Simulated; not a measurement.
# TiPd2: one candidate structure, part 2 of 2

Aim: relax TiPd2 from this start, structure listed in a database for this formula (I4/mmm, No. 139), and see where it ends.

DFT PBE, scalar-relativistic, plane waves, PAW.

## Step 5: Results

The summary covers parts 1 to 2. Changes of volume or cell count from the first structure of part 1.

Formation energies count from the elements, computed with the same settings in runs not shown here.

```
                          quantity                                                                      value
               cell (conventional)  a = 3.270 Å, b = 3.270 Å, c = 8.744 Å, α = 90.00°, β = 90.00°, γ = 90.00°
                       space group                                                           I4/mmm (No. 139)
                            volume                                                              15.59 Å³/atom
                   gap on the mesh                                                               none (metal)
formation energy from the elements                                                             -0.625 eV/atom
```

**Reading.** The space group stayed I4/mmm, and from the first guess the volume went from 15.69 to 15.59 Å³/atom. With -0.63 eV/atom it lies under the elements, which doesn't yet make it stable against other compounds of them.

Run times: 3 timed runs behind this (inputs of 3 atoms) took 1.8 to 78 s of wall time each, on one thread of Intel Xeon 6975P-C (Granite Rapids). Among them: PBE single point, 1.8 s; PBE cell relaxation, 78 s. The times give a sense of scale, and aren't a controlled comparison. The hosts were shared, so the times are rough. The program was a development build.
